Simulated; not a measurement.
# Ag: energy landscapes

This session takes Ag and sets out to map the energy of atom 1 (Ag) over a plane and see what random moves of the atoms cost.

Computed with an electronic-structure code (DFT PBEsol, scalar-relativistic, plane waves, PAW, unless a step's input says otherwise).

1 further run of the same task is left out (set aside as unsound or not needed). Runs told in other sessions of the task aren't counted.

### Step 1. The system as given

Symmetry: P6_3/mmc, No. 194, hexagonal system. Conventional cell: a = 2.871 Å, b = 2.871 Å, c = 9.338 Å, α = 90.00°, β = 90.00°, γ = 120.00°. Around Ag (site symmetry -6m2) lie 12 Ag at 2.86 to 2.87 Å. Ag (site symmetry -3m) has 12 Ag at 2.86 to 2.87 Å in its first shell of neighbours.

As a file:

```
Ag
1.0
     2.87095    0.00000    0.00000
    -1.43548    2.48632    0.00000
     0.00000    0.00000    9.33806
Ag
4
Direct
  0.33333 0.66667 0.25000
  0.66667 0.33333 0.75000
  0.00000 0.00000 0.00000
  0.00000 0.00000 0.50000
```

This cell was relaxed beforehand with the same method: volume 16.66 Å³/atom, gap on the mesh none (metal).

### Step 2. The reference cell

Reference values: F = -30088.9854 eV; pressure 0.07 GPa; largest force 0.000 eV/Å; gap on the mesh none (metal). It was computed beforehand with the settings of the runs below.

### Step 3. Setting up an energy map of one atom

Atom 1 (Ag) is moved by p along (0.707, 0.707, 0.000) and q along (0.000, 0.000, 1.000) (Å), all else fixed; its images in the other cells move with it. Points alike by symmetry are run once.

### Step 4. At p = -0.200, q = -0.200

Input file input.yaml:

```yaml
crystal:
  lattice:
    - [2.8709531734, 0.0, 0.0]
    - [-1.4354765867, 2.4863183812, 0.0]
    - [0.0, 0.0, 9.3380588842]
  atoms:
    - { symbol: Ag, position: [0.2556340464, 0.6097868409, 0.2285822726] }
    - { symbol: Ag, position: [0.6666666667, 0.3333333333, 0.75] }
    - { symbol: Ag, position: [0.0, 0.0, 0.0] }
    - { symbol: Ag, position: [0.0, 0.0, 0.5] }
basis:
  ecutwfc: 420
kpoints:
  mp_grid: { grid: [18, 18, 6] }
hamiltonian:
  xc: pbesol
scf:
  occupations: { method: gaussian, width: 0.15 }
output:
  forces: true
  stress: true
  eigenvalues: true
```

Run with:

```
$ dft run input.yaml --threads 2 --pin off --max-ram 5120MiB --backend cpu --events-out ev --progress --plain --runs-dir out
```

The log of the run, shortened:

```text
Warning: RAYON_NUM_THREADS=2 ignored (pool sized by the plan → 2); use --threads N
[...]
Pseudopotentials: kind: paw
Pseudopotential: Ag, paw, valence charge 19, recommended cutoff 420 eV (normal), Ag.paw
Functional definition: PBEsol
[...]
Crystal: 4 atoms, lattice volume = 66.656 Å³
Basis set: ecut = 420 eV, 1315 PW (Γ), exchange–correlation on 40×40×128 points (8 copies of the dense FFT grid, shifted against one another)
Bands: 46, of which v1, the nominal top of the filled ones, is band 38 counted from 1 (37 counted from 0)
Symmetry: 1 space group operations
Space group: P1 (ITA 1), of the structure as read, at distance tolerance 4.1e-5 Å
k-points: 976 of 1944 (time reversal used)
[...]
SCF iter   1: F=—  HF=-30088.840469 eV  |F-HF|=—  |Δ(HF+E_count)|=         —  Δρ=1.02e-2  dr2=6.46e-2  ethr=1.77e-3  ⟨swp⟩=5.3  Hψ=140872  notcnv=0  defer=855
[...]
SCF iter   8: F=-30088.822671 eV  HF=-30088.822671 eV  |F-HF|=3.18e-9  |Δ(HF+E_count)|=   8.04e-9  Δρ=2.35e-6  dr2=5.50e-9  ethr=1.32e-10  ⟨swp⟩=8.1  Hψ=168724  notcnv=0
[...]
SCF converged after 8 iterations
Free energy (F): -30088.822671 eV
[...]
E sigma→0 (E₀):  -30088.816504 eV
Entropy (-TS):   -0.012334 eV (-3.084 meV/atom)
Fermi energy:    17.675635 eV
[...]
--- Forces (eV/Å), atoms counted from 1 ---
  atom   1  Ag     0.13875918     0.22064894     1.48244089
  atom   2  Ag     0.00026059     0.00058921    -0.03397584
  atom   3  Ag    -0.12121179    -0.19072711    -1.04365999
  atom   4  Ag    -0.01780870    -0.03051175    -0.40480893
[...]
--- Stress (GPa, compression-positive) ---
        0.265753      -0.744372       0.493362
       -0.744372       1.673767       0.775069
        0.493362       0.775069       3.418831
  P = ⅓ Tr σ = 1.7861 GPa (17.861 kbar)
--- Band table (eV; the first three rows and the last of 976) ---
[...]
```

Wall time 47 s (2 threads of Intel Xeon 6975P-C (Granite Rapids), shared host); peak memory 2 GiB.

### Step 5. Point p = -0.200, q = 0.000

input.yaml, as its differences from that of step 4:

```diff
@@ -6,3 +6,3 @@
   atoms:
-    - { symbol: Ag, position: [0.2556340464, 0.6097868409, 0.2285822726] }
+    - { symbol: Ag, position: [0.2556340464, 0.6097868409, 0.25] }
     - { symbol: Ag, position: [0.6666666667, 0.3333333333, 0.75] }
```

Run with:

```
$ dft run input.yaml --threads 2 --pin off --max-ram 5120MiB --backend cpu --events-out ev --progress --plain --runs-dir out
```

The log of the run, shortened:

```text
[...]
SCF converged after 7 iterations
Free energy (F): -30088.965681 eV
[...]
E sigma→0 (E₀):  -30088.959061 eV
Entropy (-TS):   -0.013240 eV (-3.310 meV/atom)
Fermi energy:    17.657783 eV
[...]
--- Forces (eV/Å), atoms counted from 1 ---
  atom   1  Ag     0.09913876     0.15829866    -0.00000000
  atom   2  Ag     0.00067110     0.00104122     0.00000000
  atom   3  Ag    -0.04990543    -0.07967027    -0.04204891
  atom   4  Ag    -0.04990543    -0.07967027     0.04204891
[...]
--- Stress (GPa, compression-positive) ---
       -0.614938      -0.539739      -0.000000
       -0.539739       0.400317       0.000000
       -0.000000       0.000000       0.932979
  P = ⅓ Tr σ = 0.2395 GPa (2.395 kbar)
--- Band table (eV; the first three rows and the last of 656) ---
[...]
```

It took 31 s on 2 threads of Intel Xeon 6975P-C (Granite Rapids), shared host; peak memory 1.5 GiB.

### Step 6. At p = 0.000, q = -0.200

input.yaml, as its differences from that of step 5:

```diff
@@ -6,3 +6,3 @@
   atoms:
-    - { symbol: Ag, position: [0.2556340464, 0.6097868409, 0.25] }
+    - { symbol: Ag, position: [0.3333333333, 0.6666666667, 0.2285822726] }
     - { symbol: Ag, position: [0.6666666667, 0.3333333333, 0.75] }
```

Run with:

```
$ dft run input.yaml --threads 2 --pin off --max-ram 5120MiB --backend cpu --events-out ev --progress --plain --runs-dir out
```

The log of the run, shortened:

```text
Warning: RAYON_NUM_THREADS=2 ignored (pool sized by the plan → 2); use --threads N
[...]
[... 3 set-up lines as earlier in the session ...]
[...]
Crystal: 4 atoms, lattice volume = 66.656 Å³
Basis set: ecut = 420 eV, 1315 PW (Γ), exchange–correlation on 40×40×128 points (8 copies of the dense FFT grid, shifted against one another)
Bands: 46, of which v1, the nominal top of the filled ones, is band 38 counted from 1 (37 counted from 0)
Symmetry: 6 space group operations
Space group: P3m1 (ITA 156), of the structure as read, at distance tolerance 4.1e-5 Å
k-points: 202 of 1944 (time reversal used)
[...]
SCF iter   1: F=—  HF=-30088.867945 eV  |F-HF|=—  |Δ(HF+E_count)|=         —  Δρ=1.01e-2  dr2=6.44e-2  ethr=1.77e-3  ⟨swp⟩=5.4  Hψ=29373  notcnv=0  defer=171
[...]
SCF iter   8: F=-30088.850175 eV  HF=-30088.850175 eV  |F-HF|=3.82e-9  |Δ(HF+E_count)|=   8.80e-9  Δρ=2.38e-6  dr2=6.24e-9  ethr=1.32e-10  ⟨swp⟩=8.3  Hψ=34602  notcnv=0
[...]
SCF converged after 8 iterations
Free energy (F): -30088.850175 eV
[...]
E sigma→0 (E₀):  -30088.844019 eV
Entropy (-TS):   -0.012311 eV (-3.078 meV/atom)
Fermi energy:    17.674771 eV
[...]
--- Forces (eV/Å), atoms counted from 1 ---
  atom   1  Ag     0.00000000     0.00000000     1.40115074
  atom   2  Ag     0.00000000     0.00000000    -0.03302059
  atom   3  Ag    -0.00000000    -0.00000000    -0.94662261
  atom   4  Ag    -0.00000000     0.00000000    -0.42151158
[...]
--- Stress (GPa, compression-positive) ---
        0.969448      -0.000000       0.000000
       -0.000000       0.969448      -0.000000
        0.000000      -0.000000       2.770327
  P = ⅓ Tr σ = 1.5697 GPa (15.697 kbar)
--- Band table (eV; the first three rows and the last of 202) ---
[...]
```

Wall time 9.6 s (2 threads of Intel Xeon 6975P-C (Granite Rapids), shared host); peak memory 0.69 GiB.

### Step 7. Point p = 0.200, q = -0.200

input.yaml, as its differences from that of step 6:

```diff
@@ -6,3 +6,3 @@
   atoms:
-    - { symbol: Ag, position: [0.3333333333, 0.6666666667, 0.2285822726] }
+    - { symbol: Ag, position: [0.4110326202, 0.7235464924, 0.2285822726] }
     - { symbol: Ag, position: [0.6666666667, 0.3333333333, 0.75] }
```

Run with:

```
$ dft run input.yaml --threads 2 --pin off --max-ram 5120MiB --backend cpu --events-out ev --progress --plain --runs-dir out
```

The log of the run, shortened:

```text
[...]
SCF converged after 8 iterations
Free energy (F): -30088.814943 eV
[...]
E sigma→0 (E₀):  -30088.808768 eV
Entropy (-TS):   -0.012348 eV (-3.087 meV/atom)
Fermi energy:    17.675773 eV
[...]
--- Forces (eV/Å), atoms counted from 1 ---
  atom   1  Ag    -0.30197435    -0.21992693     1.50508818
  atom   2  Ag    -0.00085897    -0.00053763    -0.03414711
  atom   3  Ag     0.25979779     0.19014647    -1.07161525
  atom   4  Ag     0.04303626     0.03031886    -0.39932961
[...]
--- Stress (GPa, compression-positive) ---
        1.671705       0.665262      -1.055463
        0.665262       0.259813      -0.773097
       -1.055463      -0.773097       3.602629
  P = ⅓ Tr σ = 1.8447 GPa (18.447 kbar)
--- Band table (eV; the first three rows and the last of 976) ---
[...]
```

Wall time 46 s (2 threads of Intel Xeon 6975P-C (Granite Rapids), shared host); peak memory 2 GiB.

### Step 8. p = 0.200, q = 0.000

input.yaml, as its differences from that of step 7:

```diff
@@ -6,3 +6,3 @@
   atoms:
-    - { symbol: Ag, position: [0.4110326202, 0.7235464924, 0.2285822726] }
+    - { symbol: Ag, position: [0.4110326202, 0.7235464924, 0.25] }
     - { symbol: Ag, position: [0.6666666667, 0.3333333333, 0.75] }
```

Run with:

```
$ dft run input.yaml --threads 2 --pin off --max-ram 5120MiB --backend cpu --events-out ev --progress --plain --runs-dir out
```

The log of the run, shortened:

```text
Warning: RAYON_NUM_THREADS=2 ignored (pool sized by the plan → 2); use --threads N
[...]
[... 3 set-up lines as earlier in the session ...]
[...]
Crystal: 4 atoms, lattice volume = 66.656 Å³
Basis set: ecut = 420 eV, 1315 PW (Γ), exchange–correlation on 40×40×128 points (8 copies of the dense FFT grid, shifted against one another)
Bands: 46, of which v1, the nominal top of the filled ones, is band 38 counted from 1 (37 counted from 0)
Symmetry: 2 space group operations
Space group: Pm (ITA 6), of the structure as read, at distance tolerance 4.1e-5 Å
k-points: 656 of 1944 (time reversal used)
[...]
SCF iter   1: F=—  HF=-30088.977557 eV  |F-HF|=—  |Δ(HF+E_count)|=         —  Δρ=1.01e-2  dr2=6.28e-2  ethr=1.77e-3  ⟨swp⟩=5.3  Hψ=94601  notcnv=0  defer=579
[...]
SCF iter   7: F=-30088.960098 eV  HF=-30088.960098 eV  |F-HF|=1.93e-8  |Δ(HF+E_count)|=   4.98e-8  Δρ=4.26e-6  dr2=2.65e-8  ethr=1.32e-10  ⟨swp⟩=8.6  Hψ=120756  notcnv=0
[...]
SCF converged after 7 iterations
Free energy (F): -30088.960098 eV
[...]
E sigma→0 (E₀):  -30088.953438 eV
Entropy (-TS):   -0.013319 eV (-3.330 meV/atom)
Fermi energy:    17.658122 eV
[...]
--- Forces (eV/Å), atoms counted from 1 ---
  atom   1  Ag    -0.21695180    -0.15766985     0.00000000
  atom   2  Ag    -0.00136701    -0.00099960     0.00000000
  atom   3  Ag     0.10915958     0.07933512    -0.05442378
  atom   4  Ag     0.10915958     0.07933512     0.05442378
[...]
--- Stress (GPa, compression-positive) ---
        0.398307       0.476550      -0.000000
        0.476550      -0.619153      -0.000000
       -0.000000      -0.000000       1.080305
  P = ⅓ Tr σ = 0.2865 GPa (2.865 kbar)
--- Band table (eV; the first three rows and the last of 656) ---
[...]
```

It took 30 s on 2 threads of Intel Xeon 6975P-C (Granite Rapids), shared host; peak memory 1.5 GiB.

### Step 9. At p = -0.200, q = -0.100

input.yaml, as its differences from that of step 8:

```diff
@@ -6,3 +6,3 @@
   atoms:
-    - { symbol: Ag, position: [0.4110326202, 0.7235464924, 0.25] }
+    - { symbol: Ag, position: [0.2556340464, 0.6097868409, 0.2392911363] }
     - { symbol: Ag, position: [0.6666666667, 0.3333333333, 0.75] }
```

Run with:

```
$ dft run input.yaml --threads 2 --pin off --max-ram 5120MiB --backend cpu --events-out ev --progress --plain --runs-dir out
```

The log of the run, shortened:

```text
Warning: RAYON_NUM_THREADS=2 ignored (pool sized by the plan → 2); use --threads N
[...]
[... 3 set-up lines as earlier in the session ...]
[...]
Crystal: 4 atoms, lattice volume = 66.656 Å³
Basis set: ecut = 420 eV, 1315 PW (Γ), exchange–correlation on 40×40×128 points (8 copies of the dense FFT grid, shifted against one another)
Bands: 46, of which v1, the nominal top of the filled ones, is band 38 counted from 1 (37 counted from 0)
[... 2 set-up lines as earlier in the session ...]
k-points: 976 of 1944 (time reversal used)
[...]
SCF iter   1: F=—  HF=-30088.948454 eV  |F-HF|=—  |Δ(HF+E_count)|=         —  Δρ=1.01e-2  dr2=6.33e-2  ethr=1.77e-3  ⟨swp⟩=5.3  Hψ=140721  notcnv=0  defer=860
[...]
SCF iter   8: F=-30088.930908 eV  HF=-30088.930908 eV  |F-HF|=2.96e-9  |Δ(HF+E_count)|=   7.26e-9  Δρ=2.14e-6  dr2=4.80e-9  ethr=1.32e-10  ⟨swp⟩=7.7  Hψ=167675  notcnv=0
[...]
SCF converged after 8 iterations
Free energy (F): -30088.930908 eV
[...]
E sigma→0 (E₀):  -30088.924415 eV
Entropy (-TS):   -0.012986 eV (-3.246 meV/atom)
Fermi energy:    17.662283 eV
[...]
--- Forces (eV/Å), atoms counted from 1 ---
  atom   1  Ag     0.10875324     0.17335892     0.70197712
  atom   2  Ag     0.00053588     0.00090256    -0.01715961
  atom   3  Ag    -0.07868487    -0.12418727    -0.45281406
  atom   4  Ag    -0.03060578    -0.05007552    -0.23200539
[...]
--- Stress (GPa, compression-positive) ---
       -0.399351      -0.588785       0.233045
       -0.588785       0.710201       0.365556
        0.233045       0.365556       1.552329
  P = ⅓ Tr σ = 0.6211 GPa (6.211 kbar)
--- Band table (eV; the first three rows and the last of 976) ---
[...]
```

Run time: 48 s. Hardware: 2 threads of Intel Xeon 6975P-C (Granite Rapids), shared host; peak memory 2 GiB.

(Part 1 of 2 ends here.)
